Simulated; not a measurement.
# La: one cell under several functionals, part 2 of 2

How much do pressure and electronic structure of La hang on the functional? The cell is held and solved under PBEsol, r²SCAN, PBE. Some runs scale the volume too.

Several functionals; a Materials Project cell.

## (10) PBE, LAPW

Contents of input.yaml:

```yaml
crystal:
  lattice:
    - [-2.123831071, 2.123831071, 2.123831071]
    - [2.123831071, -2.123831071, 2.123831071]
    - [2.123831071, 2.123831071, -2.123831071]
  atoms:
    - { symbol: La, position: [0.0, 0.0, 0.0] }
kpoints:
  mp_grid: { grid: [11, 11, 11] }
  band_path:
    path:
      - [0.0, 0.0, 0.0]
      - [0.5, -0.5, 0.5]
      - [0.0, 0.0, 0.5]
      - [0.0, 0.0, 0.0]
      - [0.25, 0.25, 0.25]
      - [0.5, -0.5, 0.5]
      - [0.25, 0.25, 0.25]
      - [0.0, 0.0, 0.5]
    npoints: 5
scf:
  occupations: { method: fermi_dirac, width: 0.03 }
hamiltonian:
  xc: pbe
  pseudopotentials: { kind: all_electron, lapw: { basis_error: 0.0005 } }
output:
  forces: true
  stress: true
  eigenvalues: true
```

The run is started by

```sh
$ dft run input.yaml --threads 1 --pin off --max-ram 2048MiB --backend cpu --events-out ev --progress --plain --runs-dir out
```

Output, cut to the lines that bear on the results:

```text
LAPW: plane waves up to 5.915 Å⁻¹, error target 5.0e-4 eV per atom; small_component_spin mean_spin; La in spheres of 1.839 Å, 27 of its electrons in bands, Dirac shells []
[...]
Pseudopotentials: kind: all_electron
Pseudopotential: La, LAPW, valence charge 27, Koelling and Harmon's equation, gaussian nucleus
Functional definition: PBE
[...]
Crystal: 1 atoms, lattice volume = 38.320 Å³
Basis set: ecut = 133.30990956212736 eV, 135 PW (Γ), exchange–correlation at level 2
Bands: 18, of which v1, the nominal top of the filled ones, is band 14 counted from 1 (13 counted from 0)
Symmetry: 48 space group operations
Space group: Im-3m (ITA 229), of the structure as read, at distance tolerance 3.4e-5 Å
k-points: 56 of 1331
[...]
SCF iter   1: F=—  HF=-231108.071296 eV  |F-HF|=—  |Δ(HF+E_count)|=         —  Δρ=3.71e-3  dr2=6.36e-3  ethr=2.33e-5  ⟨swp⟩=4.3  Hψ=6968  notcnv=0
[...]
SCF iter   7: F=-231108.071359 eV  HF=-231108.071359 eV  |F-HF|=7.42e-9  |Δ(HF+E_count)|=   3.88e-7  Δρ=1.20e-5  dr2=7.74e-8  ethr=9.09e-9  ⟨swp⟩=2.0  Hψ=3238  notcnv=0
[...]
NSCF: frozen V_eff on 36 k-points
SCF converged after 7 iterations
Free energy (F): -231108.071359 eV
[...]
E sigma→0 (E₀):  -231108.064363 eV
Entropy (-TS):   -0.013992 eV (-13.992 meV/atom)
Fermi energy:    13.549924 eV
[...]
--- Forces (eV/Å), atoms counted from 1 ---
  atom   1  La    -0.00000000    -0.00000000     0.00000000
[...]
--- Stress (GPa, compression-positive) ---
       -0.264320      -0.000000      -0.000000
       -0.000000      -0.264320       0.000000
       -0.000000       0.000000      -0.264320
  P = ⅓ Tr σ = -0.2643 GPa (-2.643 kbar)
--- Band table (eV; the first three rows and the last of 56) ---
  k-point 0: bands = ["-179.7588", "-179.7588", "-179.7588", "-83.7385", "-83.7385", "-83.7385", "-83.7324", "-83.7324", "-19.3741", "-2.3885", "-2.3885", "-2.3885", "10.3300", "14.9615", "14.9615", "14.9615", "15.0118", "15.0118"]
[...]
```

Wall time 4.5 s (1 thread of Intel Xeon Platinum 8488C (Sapphire Rapids), shared host).

Result: pressure -0.26 GPa; no gap.

## (11) PBE, PAW

Edit input.yaml of step 10 so:

```diff
@@ -24,3 +24,3 @@
   xc: pbe
-  pseudopotentials: { kind: all_electron, lapw: { basis_error: 0.0005 } }
+  pseudopotentials: { kind: paw }
 output:
@@ -29 +29,2 @@
   eigenvalues: true
+  efg: { contact_densities: true }
```

The run is started by

```sh
$ dft run input.yaml --threads 1 --pin off --max-ram 2048MiB --backend cpu --events-out ev --progress --plain --runs-dir out
```

Output, cut to the lines that bear on the results:

```text
La: output.efg is read without spin–orbit coupling, which moves field gradients at and beside such atoms by some per cent and up to a factor of two; PAW files take it under magnetization.noncollinear and magnetization.spin_orbit
[...]
[... 3 set-up lines as earlier in the session ...]
[...]
Crystal: 1 atoms, lattice volume = 38.320 Å³
Basis set: ecut = 420 eV, 767 PW (Γ), exchange–correlation on 50×50×50 points (8 copies of the dense FFT grid, shifted against one another)
Bands: 10, of which v1, the nominal top of the filled ones, is band 6 counted from 1 (5 counted from 0)
[... 2 set-up lines as earlier in the session ...]
k-points: 56 of 1331
[...]
NSCF: frozen V_eff on 36 k-points
SCF converged after 6 iterations
Free energy (F): -6249.962342 eV
[...]
E sigma→0 (E₀):  -6249.955309 eV
Entropy (-TS):   -0.014066 eV (-14.066 meV/atom)
Fermi energy:    10.632132 eV
[...]
--- Forces (eV/Å), atoms counted from 1 ---
  atom   1  La     0.00000000    -0.00000000     0.00000000
[...]
--- Stress (GPa, compression-positive) ---
       -0.290178       0.000000      -0.000000
        0.000000      -0.290178      -0.000000
       -0.000000      -0.000000      -0.290178
  P = ⅓ Tr σ = -0.2902 GPa (-2.902 kbar)
--- PAW observables at the nuclei: V_zz in 10²¹ V/m², potentials from the cell's mean, atoms counted from 1 ---
  atom   1  La V_zz =    -0.000000   η = 0.0000   by run symmetry: forbidden
            electrostatic potential = -9875.358737 V   contact ρ = 2247119.915294 e/Å³
--- Band table (eV; the first three rows and the last of 56) ---
  k-point 0: bands = ["-22.2955", "-5.3075", "-5.3075", "-5.3075", "7.4124", "12.0177", "12.0177", "12.0177", "12.0966", "12.0966"]
[...]
```

Run time: 2.7 s. Hardware: 1 thread of Intel Xeon Platinum 8488C (Sapphire Rapids), shared host.

Read from it: pressure -0.29 GPa; no gap.

## (12) PBE, LAPW, volume × 0.96

Contents of input.yaml:

```yaml
crystal:
  lattice:
    - [-2.0951271325, 2.0951271325, 2.0951271325]
    - [2.0951271325, -2.0951271325, 2.0951271325]
    - [2.0951271325, 2.0951271325, -2.0951271325]
  atoms:
    - { symbol: La, position: [0.0, 0.0, 0.0] }
kpoints:
  mp_grid: { grid: [11, 11, 11] }
scf:
  occupations: { method: fermi_dirac, width: 0.03 }
hamiltonian:
  xc: pbe
  pseudopotentials: { kind: all_electron, lapw: { basis_error: 0.0005 } }
output:
  forces: true
  stress: true
  eigenvalues: true
```

The run is started by

```sh
$ dft run input.yaml --threads 1 --pin off --max-ram 2048MiB --backend cpu --events-out ev --progress --plain --runs-dir out
```

Output, cut to the lines that bear on the results:

```text
LAPW: plane waves up to 5.997 Å⁻¹, error target 5.0e-4 eV per atom; small_component_spin mean_spin; La in spheres of 1.814 Å, 27 of its electrons in bands, Dirac shells []
[...]
[... 3 set-up lines as earlier in the session ...]
[...]
Crystal: 1 atoms, lattice volume = 36.787 Å³
Basis set: ecut = 137.03342985141228 eV, 135 PW (Γ), exchange–correlation at level 2
Bands: 18, of which v1, the nominal top of the filled ones, is band 14 counted from 1 (13 counted from 0)
[... 1 set-up line as earlier in the session ...]
Space group: Im-3m (ITA 229), of the structure as read, at distance tolerance 3.3e-5 Å
k-points: 56 of 1331
[...]
SCF iter   1: F=—  HF=-231108.070048 eV  |F-HF|=—  |Δ(HF+E_count)|=         —  Δρ=3.62e-3  dr2=5.61e-3  ethr=2.05e-5  ⟨swp⟩=4.2  Hψ=7019  notcnv=0
[...]
the basis was enlarged: its passes take 180.7 KiB over the memory plan, 1 of 1 planned eigensolver slots
[...]
SCF iter   7: F=-231108.068971 eV  HF=-231108.068971 eV  |F-HF|=7.74e-9  |Δ(HF+E_count)|=   3.34e-7  Δρ=1.30e-5  dr2=8.98e-8  ethr=7.49e-9  ⟨swp⟩=2.0  Hψ=3239  notcnv=0
[...]
SCF converged after 7 iterations
Free energy (F): -231108.068971 eV
[...]
E sigma→0 (E₀):  -231108.062133 eV
Entropy (-TS):   -0.013675 eV (-13.675 meV/atom)
Fermi energy:    14.178763 eV
[...]
--- Forces (eV/Å), atoms counted from 1 ---
  atom   1  La    -0.00000000     0.00000000    -0.00000000
[...]
--- Stress (GPa, compression-positive) ---
        0.787071      -0.000000       0.000000
       -0.000000       0.787071      -0.000000
        0.000000      -0.000000       0.787071
  P = ⅓ Tr σ = 0.7871 GPa (7.871 kbar)
--- Band table (eV; the first three rows and the last of 56) ---
  k-point 0: bands = ["-179.0082", "-179.0082", "-179.0082", "-82.9892", "-82.9892", "-82.9892", "-82.9831", "-82.9831", "-18.6808", "-1.6175", "-1.6175", "-1.6175", "10.9880", "15.6506", "15.6506", "15.6506", "15.6838", "15.6838"]
[...]
```

Run time: 3.8 s. Hardware: 1 thread of Intel Xeon Platinum 8488C (Sapphire Rapids), shared host.

Read from it: pressure 0.79 GPa; no gap.

## (13) PBE, PAW, volume × 0.96

Edit input.yaml of step 12 so:

```diff
@@ -13,3 +13,3 @@
   xc: pbe
-  pseudopotentials: { kind: all_electron, lapw: { basis_error: 0.0005 } }
+  pseudopotentials: { kind: paw }
 output:
@@ -18 +18,6 @@
   eigenvalues: true
+  efg: { contact_densities: true }
+  write_density: true
+  write_potential: true
+  elf: true
+  volumetric_format: npy
```

The run is started by

```sh
$ dft run input.yaml --threads 1 --pin off --max-ram 2048MiB --backend cpu --events-out ev --progress --plain --runs-dir out
```

Output, cut to the lines that bear on the results:

```text
La: output.efg is read without spin–orbit coupling, which moves field gradients at and beside such atoms by some per cent and up to a factor of two; PAW files take it under magnetization.noncollinear and magnetization.spin_orbit
[...]
[... 3 set-up lines as earlier in the session ...]
[...]
Crystal: 1 atoms, lattice volume = 36.787 Å³
Basis set: ecut = 420 eV, 683 PW (Γ), exchange–correlation on 50×50×50 points (8 copies of the dense FFT grid, shifted against one another)
Bands: 10, of which v1, the nominal top of the filled ones, is band 6 counted from 1 (5 counted from 0)
[... 2 set-up lines as earlier in the session ...]
k-points: 56 of 1331
[...]
SCF converged after 6 iterations
Free energy (F): -6249.960215 eV
[...]
E sigma→0 (E₀):  -6249.953349 eV
Entropy (-TS):   -0.013732 eV (-13.732 meV/atom)
Fermi energy:    11.140259 eV
[...]
--- Forces (eV/Å), atoms counted from 1 ---
  atom   1  La     0.00000000    -0.00000000    -0.00000000
[...]
--- Stress (GPa, compression-positive) ---
        0.758164       0.000000       0.000000
       -0.000000       0.758164      -0.000000
        0.000000       0.000000       0.758164
  P = ⅓ Tr σ = 0.7582 GPa (7.582 kbar)
--- PAW observables at the nuclei: V_zz in 10²¹ V/m², potentials from the cell's mean, atoms counted from 1 ---
  atom   1  La V_zz =    -0.000000   η = 0.0000   by run symmetry: forbidden
            electrostatic potential = -9876.114701 V   contact ρ = 2247120.557121 e/Å³
--- Band table (eV; the first three rows and the last of 56) ---
  k-point 0: bands = ["-21.7228", "-4.6573", "-4.6573", "-4.6573", "7.9497", "12.5872", "12.5872", "12.5872", "12.6479", "12.6479"]
[...]
```

Run time: 2.5 s. Hardware: 1 thread of Intel Xeon Platinum 8488C (Sapphire Rapids), shared host.

This run gives: pressure 0.76 GPa; no gap.

## (14) Comparison

| run | pressure (GPa) | SCF cycles, all passes |
| --- | --- | --- |
| PBEsol, LAPW | -2.28 | 7 |
| PBEsol, PAW | -2.31 | 6 |
| PBEsol, LAPW, volume × 1.04 | -3.02 | 7 |
| PBEsol, PAW, volume × 1.04 | -3.04 | 6 |
| r²SCAN, LAPW | 0.10 | 8 |
| r²SCAN, PAW | 0.08 | 7 |
| r²SCAN, LAPW, volume × 1.04 | -0.82 | 8 |
| r²SCAN, PAW, volume × 1.04 | -0.84 | 7 |
| PBE, LAPW | -0.26 | 7 |
| PBE, PAW | -0.29 | 6 |
| PBE, LAPW, volume × 0.96 | 0.79 | 7 |
| PBE, PAW, volume × 0.96 | 0.76 | 6 |

## (15) Outcome

This closing draws on all 2 parts.

| quantity | value |
| --- | --- |
| pressure, PBEsol (LAPW) | -2.28 GPa |
| pressure, PBE (LAPW) | -0.26 GPa |
| pressure, r²SCAN (LAPW) | 0.10 GPa |
| pressure, PBEsol, LAPW, volume × 1.04 | -3.02 GPa |
| pressure, r²SCAN, LAPW, volume × 1.04 | -0.82 GPa |
| pressure, PBE, LAPW, volume × 0.96 | 0.79 GPa |

**Reading.** At the same cell the pressure rises in the order PBEsol (-2.3 GPa) < PBE (-0.3 GPa) < r²SCAN (0.1 GPa) (LAPW): the lower it is, the smaller the cell that the functional wants. A straight line through the two PBE volumes puts zero pressure near 37.93 Å³/atom. A straight line through the two r²SCAN volumes puts zero pressure near 38.49 Å³/atom. Over the pairs set side by side here (PBEsol, PBEsol, r²SCAN, r²SCAN, PBE, PBE), PAW stays within 0.03 GPa of LAPW. Spin-orbit coupling is left out, though the cell holds La; in elements this heavy it can shift bands and gaps by tenths of an eV.
